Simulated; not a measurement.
Runs of the program on HfZrCN. The structure is trigonal, space group R3m (No. 160). Conventional cell: a = 3.275 Å, b = 3.275 Å, c = 16.085 Å, α = 90.00°, β = 90.00°, γ = 120.00°. Around Hf (site symmetry 3m) lie 3 C at 2.29 Å and 3 N at 2.30 Å. Zr (site symmetry 3m) is surrounded by 3 C at 2.32 Å and 3 N at 2.35 Å. N (site symmetry 3m) has 3 Hf at 2.30 Å and 3 Zr at 2.35 Å as nearest neighbours. C (site symmetry 3m) is surrounded by 3 Hf at 2.29 Å and 3 Zr at 2.32 Å. The cell comes from a database or a generator and needn't be the stable form of this composition.

```tsv
task	level	U	k mesh	cutoff (eV)	points for each segment of the path	hubbard projectors	double counting	mesh quality	gap on the mesh (eV)	pressure (GPa)	V0 of scaled cells (Å³/atom)	B0 (GPa)	largest force (eV/Å)
equation of state	LDA	-	9 × 9 × 9	420	-	-	-	not flagged	-	-	11.83	274	-
band structure	r2SCAN	-	9 × 9 × 9	500	14	-	-	not flagged	none	(a)	-	-	0.18
equation of state	PBEsol	-	9 × 9 × 9	420	-	-	-	not flagged	-	-	12.07	260	-
projected density of states	PBEsol+U	Hf d U = 4 eV, Zr d U = 4 eV	9 × 9 × 9	420	-	ortho-atomic (the default)	fll (the default)	not flagged	none	(b)	-	-	0.25
projected density of states	PBEsol+U	Hf d U = 2 eV, Zr d U = 2 eV	9 × 9 × 9	420	-	ortho-atomic (the default)	fll (the default)	not flagged	none	-5.0	-	-	(c)
single point	PBE0	-	6 × 6 × 6	420	-	-	-	coarse	none	-	-	-	0.30
equation of state	r2SCAN	-	9 × 9 × 9	500	-	-	-	not flagged	-	-	12.32	256	-
projected density of states	PBEsol+U	Hf d U = 1 eV, Zr d U = 1 eV	9 × 9 × 9	420	-	ortho-atomic (the default)	fll (the default)	not flagged	none	-6.4	-	-	0.22
```

Alike in all rows: potentials or basis built-in PAW; no spin polarisation; cell as given; smearing fermi-dirac 0.05 eV.

Question: Fill in the values left out.

Answer: (a) -2.7; (b) -2.1; (c) 0.23.

Caveats: some runs use coarse meshes; the PAW data sets come from PBE, with cores solved anew for the run's functional, which leaves a small shift of forces and pressure; the cell was scaled at fixed shape and fractional positions, which overstates the stiffness of a crystal with free parameters, most of all of layers and chains (some runs); U without spin polarisation on a metal has little footing (some runs); the density of states is complete only up to the lowest level of the last band computed (some runs).

A k mesh can miss the band edges, and the runs leave out spin-orbit coupling on Hf, Zr.

A gap of «none» marks a metal or a gap under the smearing width.

Not every run made on this cell is shown here.

Run times: 8 timed runs behind this (inputs of 4 atoms) needed 32 to 68 s of wall time each (median 46 s), on 1 to 2 threads of various AMD EPYC, Arm Neoverse and Intel Xeon processors, plus one NVIDIA H100 GPU for one of the runs. Of these: r2SCAN band structure, 34 s on 2 threads; PBE0 single point, 54 s on one NVIDIA H100 GPU, with 2 threads; LDA equation of state, 62 s on 2 threads; PBEsol equation of state, 62 s on one thread; r2SCAN equation of state, 68 s on 2 threads. The times give a sense of scale, and aren't a controlled comparison. The hosts were shared, so the times are rough. The program was a development build.
